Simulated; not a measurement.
# ThTe: response to a displaced atom

Aim: deform ThTe (atom 1 (Th) moved by (0.046, 0.046, 0.046) Å) and compute stress, forces and field gradients with LAPW, PAW and all-electron datasets made for the crystal.

Program: an electronic-structure code. Level of theory: DFT PBE, scalar-relativistic. These are calculated values, not measurements.

### Step 1. The starting structure

Symmetry: Pm-3m, No. 221, cubic system. Conventional cell: a = 3.827 Å, b = 3.827 Å, c = 3.827 Å, α = 90.00°, β = 90.00°, γ = 90.00°. Th (site symmetry m-3m) is surrounded by 8 Te at 3.31 Å. Te (site symmetry m-3m) is surrounded by 8 Th at 3.31 Å.

As a file:

```cif
data_structure
_symmetry_space_group_name_H-M 'Pm-3m'
_symmetry_Int_Tables_number 221
_cell_length_a 3.8270
_cell_length_b 3.8270
_cell_length_c 3.8270
_cell_angle_alpha 90.000
_cell_angle_beta 90.000
_cell_angle_gamma 90.000
_cell_volume 56.05
loop_
_atom_site_label
_atom_site_type_symbol
_atom_site_symmetry_multiplicity
_atom_site_Wyckoff_symbol
_atom_site_fract_x
_atom_site_fract_y
_atom_site_fract_z
_atom_site_occupancy
Th1 Th 1 a 0.00000 0.00000 0.00000 1
Te1 Te 1 b 0.50000 0.50000 0.50000 1
```

The file gives the conventional cell by its symmetry; the runs use the cell typed in the input.

Atoms are numbered in the order of the input: Th1, Te2.

### Step 2. The deformed structure

Space group Pm-3m before, R3m after.

### Step 3. Full-potential LAPW

Contents of input.yaml:

```yaml
crystal:
  lattice:
    - [3.827, 0.0, 0.0]
    - [0.0, 3.827, 0.0]
    - [0.0, 0.0, 3.827]
  atoms:
    - { symbol: Th, position: [0.0120689835, 0.0120689835, 0.0120689835] }
    - { symbol: Te, position: [0.5, 0.5, 0.5] }
kpoints:
  mp_grid: { grid: [9, 9, 9] }
scf:
  occupations: { method: fermi_dirac, width: 0.05 }
hamiltonian:
  xc: pbe
  pseudopotentials: { kind: all_electron, lapw: { basis_error: 0.0005 } }
output:
  forces: true
  stress: true
  eigenvalues: true
```

Launch:

```
dft run input.yaml --threads 1 --pin off --max-ram 2048MiB --backend cpu --events-out ev --progress --plain --runs-dir out
```

Standard output:

```text
LAPW: plane waves up to 6.850 Å⁻¹, error target 5.0e-4 eV per atom; small_component_spin mean_spin; Te in spheres of 1.626 Å, 24 of its electrons in bands, Dirac shells []; Th in spheres of 1.608 Å, 30 of its electrons in bands, Dirac shells []
Engine: dft
Pseudopotentials: kind: all_electron
Pseudopotential: Th, LAPW, valence charge 30, Koelling and Harmon's equation, gaussian nucleus
Pseudopotential: Te, LAPW, valence charge 24, Koelling and Harmon's equation, gaussian nucleus
Functional definition: PBE
  parameter kappa = 0.804
  parameter beta = 0.06672455060314922
  exchange = pbe_x(kappa = kappa, mu = beta*pi^2/3)
  correlation = pbe_c(beta = beta)
Crystal: 2 atoms, lattice volume = 56.050 Å³
Basis set: ecut = 178.77097289971312 eV, 305 PW (Γ), exchange–correlation at level 2
Bands: 33, of which v1, the nominal top of the filled ones, is band 27 counted from 1 (26 counted from 0)
Symmetry: 6 space group operations
Space group: R3m (ITA 160), of the structure as read, at distance tolerance 3.8e-5 Å
k-points: 85 of 729 (time reversal used)
Non-local potential: Th, projectors of the file, none
Non-local potential: Te, projectors of the file, none
Initial density: superposition of atomic densities (chi_scale 0.1, normalization cell, long waves kept (reshape's long-wave potential 0.00 eV rms))
Initial wavefunctions: plane waves of lowest kinetic energy (no species holds an atomic orbital)
Functional: x = pbe(κ = 0.804, μ = 0.2195149727645171), c = pbe(β = 0.06672455060314922)
iter 1 solved again at ethr=1.81e-4 eV; its pass at ethr=1.00e-1 eV (dr2=9.76e-2 eV) is discarded
SCF iter   1: F=—  HF=-904189.388657 eV  |F-HF|=—  |Δ(HF+E_count)|=         —  Δρ=1.06e-2  dr2=9.76e-2  ethr=1.81e-4  ⟨swp⟩=2.8  Hψ=18875  notcnv=0
preconditioner: auto → Kerker (q_TF=auto, 2.711 Å⁻¹)  [metal: Δε(μ)=0.023 eV  Ē_g=10.986 eV  σ=0.050 eV  W_gap=0.11  n_scr=18 (ndim 8)  ℏωp=19.8 eV  f_vac=0.000  D(μ)=1.72/eV (n_scr^D=18)]
SCF iter   2: F=—  HF=-904189.324258 eV  |F-HF|=—  |Δ(HF+E_count)|=   6.44e-2  Δρ=7.17e-3  dr2=2.64e-2  ethr=1.81e-4  ⟨swp⟩=2.8  Hψ=9114  notcnv=0
SCF iter   3: F=—  HF=-904189.323296 eV  |F-HF|=—  |Δ(HF+E_count)|=   9.62e-4  Δρ=5.15e-3  dr2=1.41e-2  ethr=4.89e-5  ⟨swp⟩=2.0  Hψ=8542  notcnv=0
SCF iter   4: F=—  HF=-904189.326472 eV  |F-HF|=—  |Δ(HF+E_count)|=         —  Δρ=1.41e-3  dr2=1.47e-3  ethr=2.60e-5  ⟨swp⟩=2.0  Hψ=8525  notcnv=0
the basis was enlarged: its passes take 472.2 KiB over the memory plan, 1 of 1 planned eigensolver slots
SCF iter   5: F=—  HF=-904189.326657 eV  |F-HF|=—  |Δ(HF+E_count)|=   1.84e-4  Δρ=5.07e-4  dr2=1.98e-4  ethr=2.72e-6  ⟨swp⟩=2.0  Hψ=8529  notcnv=0
SCF iter   6: F=—  HF=-904189.326690 eV  |F-HF|=—  |Δ(HF+E_count)|=   3.34e-5  Δρ=1.62e-4  dr2=3.39e-5  ethr=3.67e-7  ⟨swp⟩=2.0  Hψ=8528  notcnv=0
SCF iter   7: F=—  HF=-904189.326676 eV  |F-HF|=—  |Δ(HF+E_count)|=   1.40e-5  Δρ=1.19e-4  dr2=2.15e-5  ethr=6.27e-8  ⟨swp⟩=2.0  Hψ=8525  notcnv=0
SCF iter   8: F=—  HF=-904189.326674 eV  |F-HF|=—  |Δ(HF+E_count)|=   2.44e-6  Δρ=5.03e-5  dr2=4.40e-6  ethr=3.98e-8  ⟨swp⟩=2.0  Hψ=8525  notcnv=0
iter 9 solved again at ethr=3.23e-10 eV; its pass at ethr=8.16e-9 eV (dr2=1.74e-7 eV) is discarded
SCF iter   9: F=—  HF=-904189.326672 eV  |F-HF|=—  |Δ(HF+E_count)|=   1.47e-6  Δρ=1.79e-5  dr2=1.74e-7  ethr=3.23e-10  ⟨swp⟩=2.0  Hψ=14245  notcnv=0
SCF iter  10: F=-904189.326672 eV  HF=-904189.326672 eV  |F-HF|=8.82e-8  |Δ(HF+E_count)|=   1.04e-7  Δρ=8.06e-6  dr2=7.92e-8  ethr=3.22e-10  ⟨swp⟩=2.6  Hψ=8574  notcnv=0
SCF 1 converged in 10 iterations: F = -904189.326672 eV  dr2 = 7.92e-8
SCF converged after 10 iterations
Free energy (F): -904189.326672 eV
Harris-Foulkes:  -904189.326672 eV  (|F-HF|=8.82e-8)
Internal energy: -904189.314744 eV  (E = F + TS)
E sigma→0 (E₀):  -904189.320708 eV
Entropy (-TS):   -0.011928 eV (-5.964 meV/atom)
Fermi energy:    19.999448 eV
--- Per-component energies (eV) ---
  E_band       = -3017.773888
  E_kinetic    = 1054144.077932
  E_xc         = -17231.860853
  E_electrostatic = -1941101.531823  (all electrons and nuclei)
  E_smearing   = -0.011928  (= −TS)
  E_closure    = 0.000000  (closes the sum)
  E_atoms      = -904176.818431  (free atoms, spherical and without spin; not in F)
  Σ components = -904189.326672   (vs F -904189.326672, Δ=0.00e0)
  Basis errors (estimates in eV, not in F): energy 2.0e-4 per atom: plane waves 1.8e-4 (9.6e-5 summed), levels above the bands 4.2e-19, relativity 1.2e-8, radial functions 1.7e-5, core shells 9.8e-8; eigenvalues (radial functions only) 5.4e-7; not estimated: angular momenta, meshes, grids; target (lapw.basis_error) 5.0e-4; muffin-tin radii Te 1.626 Å, Th 1.608 Å
--- Forces (eV/Å), atoms counted from 1 ---
  atom   1  Th    -0.20821160    -0.20821160    -0.20821160
  atom   2  Te     0.20822096     0.20822096     0.20822096
  max |Σ_I F_I| component: 9.35e-6 eV/Å
--- Stress (GPa, compression-positive) ---
        2.057166       0.150843       0.150843
        0.150843       2.057166       0.150843
        0.150843       0.150843       2.057166
  P = ⅓ Tr σ = 2.0572 GPa (20.572 kbar)
--- Band table (eV; the first three rows and the last of 85) ---
  k-point 0: bands = ["-256.2635", "-164.0494", "-164.0494", "-164.0483", "-140.1510", "-90.1919", "-90.1919", "-90.1916", "-64.6499", "-64.6499", "-64.6489", "-64.6094", "-64.6094", "-20.0906", "-17.5363", "-17.5360", "-17.5360", "-17.5319", "-17.5319", "2.2311", "2.2352", "2.2352", "6.8540", "17.7441", "17.7441", "17.9986", "18.1558", "18.1558", "21.3527", "21.3527", "21.3535", "21.6133", "21.8273"]
  k-point 1: bands = ["-256.2635", "-164.0494", "-164.0494", "-164.0483", "-140.1510", "-90.1919", "-90.1919", "-90.1916", "-64.6499", "-64.6499", "-64.6489", "-64.6094", "-64.6094", "-20.0865", "-17.5365", "-17.5362", "-17.5360", "-17.5318", "-17.5310", "2.0924", "2.2458", "2.2479", "7.0375", "16.8818", "17.7431", "17.8858", "18.1247", "18.6332", "21.2675", "21.3340", "21.3348", "21.7912", "22.1644"]
  k-point 2: bands = ["-256.2635", "-164.0494", "-164.0494", "-164.0483", "-140.1510", "-90.1919", "-90.1919", "-90.1916", "-64.6499", "-64.6499", "-64.6489", "-64.6094", "-64.6093", "-20.0761", "-17.5371", "-17.5369", "-17.5360", "-17.5318", "-17.5288", "1.7700", "2.2785", "2.2802", "7.4974", "15.5203", "17.5825", "17.6144", "18.2286", "19.5232", "21.0183", "21.3185", "21.3195", "21.7099", "22.3044"]
  k-point 84: bands = ["-256.2635", "-164.0494", "-164.0494", "-164.0483", "-140.1510", "-90.1919", "-90.1919", "-90.1916", "-64.6500", "-64.6500", "-64.6490", "-64.6090", "-64.6090", "-19.9924", "-17.5405", "-17.5402", "-17.5397", "-17.5206", "-17.5206", "1.7087", "1.7201", "1.7208", "8.7082", "14.2092", "14.2154", "14.4518", "21.3722", "21.4151", "21.4155", "22.0433", "22.0598", "22.0606", "22.1124"]
```

It took 25 s on 1 thread of AMD EPYC 9R14 (Zen 4), shared host; peak memory 0.51 GiB.

Read from it: pressure 2.06 GPa; no gap; largest force 0.361 eV/Å.

### Step 4. PAW with frozen cores

input.yaml: that of step 3 with these lines changed.

```diff
@@ -14,3 +14,3 @@
   xc: pbe
-  pseudopotentials: { kind: all_electron, lapw: { basis_error: 0.0005 } }
+  pseudopotentials: { kind: paw }
 output:
@@ -19 +19,6 @@
   eigenvalues: true
+  efg: { contact_densities: true }
+  write_density: true
+  write_potential: true
+  elf: true
+  volumetric_format: npy
```

Launch:

```
dft run input.yaml --threads 1 --pin off --max-ram 2048MiB --backend cpu --events-out ev --progress --plain --runs-dir out
```

Standard output:

```text
Te, Th: output.efg is read without spin–orbit coupling, which moves field gradients at and beside such atoms by some per cent and up to a factor of two; PAW files take it under magnetization.noncollinear and magnetization.spin_orbit
[... 1 set-up line as earlier in the session ...]
Pseudopotentials: kind: paw
Pseudopotential: Th, paw, valence charge 12, recommended cutoff 420 eV (normal)
Pseudopotential: Te, paw, valence charge 16, recommended cutoff 420 eV (normal)
[... 5 set-up lines as earlier in the session ...]
Crystal: 2 atoms, lattice volume = 56.050 Å³
Basis set: ecut = 420 eV, 1045 PW (Γ), exchange–correlation on 54×54×54 points (8 copies of the dense FFT grid, shifted against one another)
Bands: 18, of which v1, the nominal top of the filled ones, is band 14 counted from 1 (13 counted from 0)
[... 2 set-up lines as earlier in the session ...]
k-points: 85 of 729 (time reversal used)
Non-local potential: Th, projectors of the file, l = 0: 3, l = 1: 2, l = 2: 2, l = 3: 3
Non-local potential: Te, projectors of the file, l = 0: 2, l = 1: 2, l = 2: 2, l = 3: 2
PAW form: soft (Blöchl's): semilocal exchange-correlation on the pseudo side does not see the compensation charge
PAW one-centre angular grid: Th, 590 points (default); XC on 64 Gauss nodes
PAW one-centre angular grid: Te, 590 points (default); XC on 64 Gauss nodes
Initial density: superposition of atomic densities (neutral atoms: chi_scale 0, normalization atom), corrected by the library's trained network
Initial wavefunctions: pseudopotential atomic-orbital guess
[... 1 set-up line as earlier in the session ...]
SCF iter   1: F=—  HF=-20215.792655 eV  |F-HF|=—  |Δ(HF+E_count)|=         —  Δρ=5.30e-3  dr2=1.34e-2  ethr=1.77e-3  ⟨swp⟩=5.5  Hψ=7085  notcnv=0
preconditioner: auto → Kerker (q_TF=auto, 2.430 Å⁻¹)  [metal: Δε(μ)=0.026 eV  Ē_g=11.019 eV  σ=0.050 eV  W_gap=0.13  n_scr=18 (ndim 8)  ℏωp=19.8 eV  f_vac=0.000  D(μ)=1.60/eV (n_scr^D=6)]
SCF iter   2: F=—  HF=-20215.790722 eV  |F-HF|=—  |Δ(HF+E_count)|=   1.93e-3  Δρ=3.22e-3  dr2=5.22e-3  ethr=4.77e-5  ⟨swp⟩=2.3  Hψ=3237  notcnv=0
SCF iter   3: F=—  HF=-20215.790051 eV  |F-HF|=—  |Δ(HF+E_count)|=   6.71e-4  Δρ=4.88e-4  dr2=1.40e-4  ethr=1.86e-5  ⟨swp⟩=2.3  Hψ=2726  notcnv=0
SCF iter   4: F=—  HF=-20215.790033 eV  |F-HF|=—  |Δ(HF+E_count)|=   1.85e-5  Δρ=1.85e-4  dr2=2.28e-5  ethr=5.01e-7  ⟨swp⟩=2.0  Hψ=2355  notcnv=0
SCF iter   5: F=—  HF=-20215.790052 eV  |F-HF|=—  |Δ(HF+E_count)|=   1.89e-5  Δρ=5.24e-5  dr2=7.47e-7  ethr=8.13e-8  ⟨swp⟩=2.0  Hψ=1962  notcnv=0
SCF iter   6: F=-20215.790052 eV  HF=-20215.790052 eV  |F-HF|=6.65e-8  |Δ(HF+E_count)|=   2.99e-7  Δρ=1.22e-5  dr2=8.10e-8  ethr=3.57e-10  ⟨swp⟩=12.7  Hψ=13799  notcnv=0
SCF 1 converged in 6 iterations: F = -20215.790052 eV  dr2 = 8.10e-8
  Residual-converged pass: ⟨swp⟩=1.1  Hψ=1878  notcnv=0  max |occ|·‖R‖ = 7.0e-9 eV (tolerance 1.0e-8 eV)  dr2=8.10e-8  dr2_onsite=5.28e-8  max |Δocc| = 7.2e-10
SCF converged after 6 iterations
Free energy (F): -20215.790052 eV
Harris-Foulkes:  -20215.790052 eV  (|F-HF|=6.65e-8)
Internal energy: -20215.778116 eV  (E = F + TS)
E sigma→0 (E₀):  -20215.784084 eV
Entropy (-TS):   -0.011936 eV (-5.968 meV/atom)
Fermi energy:    15.693757 eV
--- Per-component energies (eV) ---
  E_band       = -173.741492
  E_kinetic    = 408.148360
  E_local      = -1345.467956  (includes V_loc(G=0)·N_el)
  E_nonlocal   = -151.768646
  E_hartree    = 813.422184
  E_xc         = -514.488103
  E_vxc        = -283.781738  (∫ρ·V_xc dr)
  E_paw        = -16711.795429  (= ΣΔE_a)
  E_vpaw       = -427.704710  (= ΣTr[D̂ρ^β])
  E_aug_tail   = -0.000190  (compensation charges beyond the density's cutoff)
  E_ewald      = -2713.828337
  E_smearing   = -0.011936  (= −TS)
  E_closure    = 0.000000  (closes the sum)
  Σ components = -20215.790052   (vs F -20215.790052, Δ=0.00e0)
--- Forces (eV/Å), atoms counted from 1 ---
  atom   1  Th    -0.20799420    -0.20799420    -0.20799420
  atom   2  Te     0.20800156     0.20800156     0.20800156
  max |Σ_I F_I| component: 7.36e-6 eV/Å
--- Stress (GPa, compression-positive) ---
        2.002343       0.150748       0.150748
        0.150748       2.002343       0.150748
        0.150748       0.150748       2.002343
  P = ⅓ Tr σ = 2.0023 GPa (20.023 kbar)
--- PAW observables at the nuclei: V_zz in 10²¹ V/m², potentials from the cell's mean, atoms counted from 1 ---
  atom   1  Th V_zz =    -0.387384   η = 0.0000   by run symmetry: allowed
            electrostatic potential = -20420.569648 V   contact ρ = 31074719.598958 e/Å³
  atom   2  Te V_zz =    -0.233963   η = 0.0000   by run symmetry: allowed
            electrostatic potential = -8656.154254 V   contact ρ = 1468703.268710 e/Å³
--- Band table (eV; the first three rows and the last of 85) ---
  k-point 0: bands = ["-24.4046", "-21.8415", "-21.8412", "-21.8412", "-21.8372", "-21.8372", "-2.0770", "-2.0730", "-2.0730", "2.5494", "13.4400", "13.4400", "13.6929", "13.8510", "13.8510", "17.0366", "17.0366", "17.0373"]
  k-point 1: bands = ["-24.4006", "-21.8417", "-21.8415", "-21.8412", "-21.8372", "-21.8363", "-2.2155", "-2.0623", "-2.0603", "2.7327", "12.5770", "13.4386", "13.5804", "13.8206", "14.3292", "16.9520", "17.0185", "17.0192"]
  k-point 2: bands = ["-24.3902", "-21.8423", "-21.8421", "-21.8412", "-21.8371", "-21.8341", "-2.5376", "-2.0297", "-2.0280", "3.1922", "11.2155", "13.2779", "13.3097", "13.9253", "15.2180", "16.7045", "17.0036", "17.0045"]
  k-point 84: bands = ["-24.3066", "-21.8457", "-21.8454", "-21.8449", "-21.8259", "-21.8259", "-2.5989", "-2.5875", "-2.5868", "4.4034", "9.9042", "9.9103", "10.1468", "17.0574", "17.0998", "17.1002", "17.7246", "17.7411"]
```

Run time: 8.3 s. Hardware: 1 thread of AMD EPYC 9R14 (Zen 4), shared host; peak memory 0.63 GiB.

Result: pressure 2.00 GPa; no gap; largest force 0.360 eV/Å; Vzz Th1 -0.39 (η = 0.00), Te2 -0.23 (η = 0.00) (10²¹ V/m²).

The fields are shown in the conventional cell of this run's space group, carried over from its grid by interpolation.

Density in a lattice plane of the grid's cell (edges 5.41 and 6.63 Å, at 0.000 of the third edge), which holds Th and Te.

Ten even steps from ' ' (0.10 e/Å³) to '@' (17.58 e/Å³):
```
                                        
                                        
                                        
                                        
                                        
                                        
                                        
....                                  ..
**==..                              ..==
@@##--                              --##
**==..                              ..==
....                                  ..
                                        
                                        
                                        
                                        
                                        
                                        
                                        
                                        
```
Columns run along the first of these edges and rows up along the second, over one cell in 20 and 20 even steps from the bottom left corner. Atoms in the plane (fractional): Th at (1.00, 0.01), Te at (0.00, 0.50).

ELF in the same plane.

Values, 12 rows by 10 columns:
```
0.70 0.81 0.42 0.18 0.27 0.29 0.27 0.18 0.42 0.81
0.44 0.31 0.19 0.29 0.37 0.39 0.37 0.29 0.19 0.31
0.28 0.25 0.20 0.18 0.21 0.24 0.21 0.18 0.20 0.25
0.59 0.62 0.44 0.13 0.13 0.18 0.13 0.13 0.44 0.62
0.18 0.41 0.61 0.32 0.22 0.30 0.22 0.32 0.61 0.41
0.01 0.16 0.58 0.45 0.32 0.41 0.32 0.45 0.58 0.16
0.18 0.41 0.60 0.29 0.18 0.25 0.18 0.29 0.60 0.41
0.59 0.62 0.44 0.14 0.11 0.15 0.11 0.14 0.44 0.62
0.25 0.23 0.20 0.21 0.23 0.25 0.23 0.21 0.20 0.23
0.66 0.49 0.22 0.27 0.38 0.41 0.38 0.27 0.22 0.49
0.41 0.78 0.50 0.16 0.25 0.27 0.25 0.16 0.50 0.78
0.03 0.55 0.58 0.10 0.14 0.14 0.14 0.10 0.58 0.55
```
Columns run along the first of these edges and rows up along the second, over one cell in 10 and 12 even steps from the bottom left corner. Atoms in the plane (fractional): Th at (1.00, 0.01), Te at (0.00, 0.50).

Both are smooth fields of the valence electrons: close to the nuclei they are not physical.

The highest ELF values outside the cores: 0.65 beside Te, off the lines to its neighbours, 1.3 Å from Te; 0.65 on the Te–Th line, 1.3 Å from Te.

(Continued in part 2 of 2.)
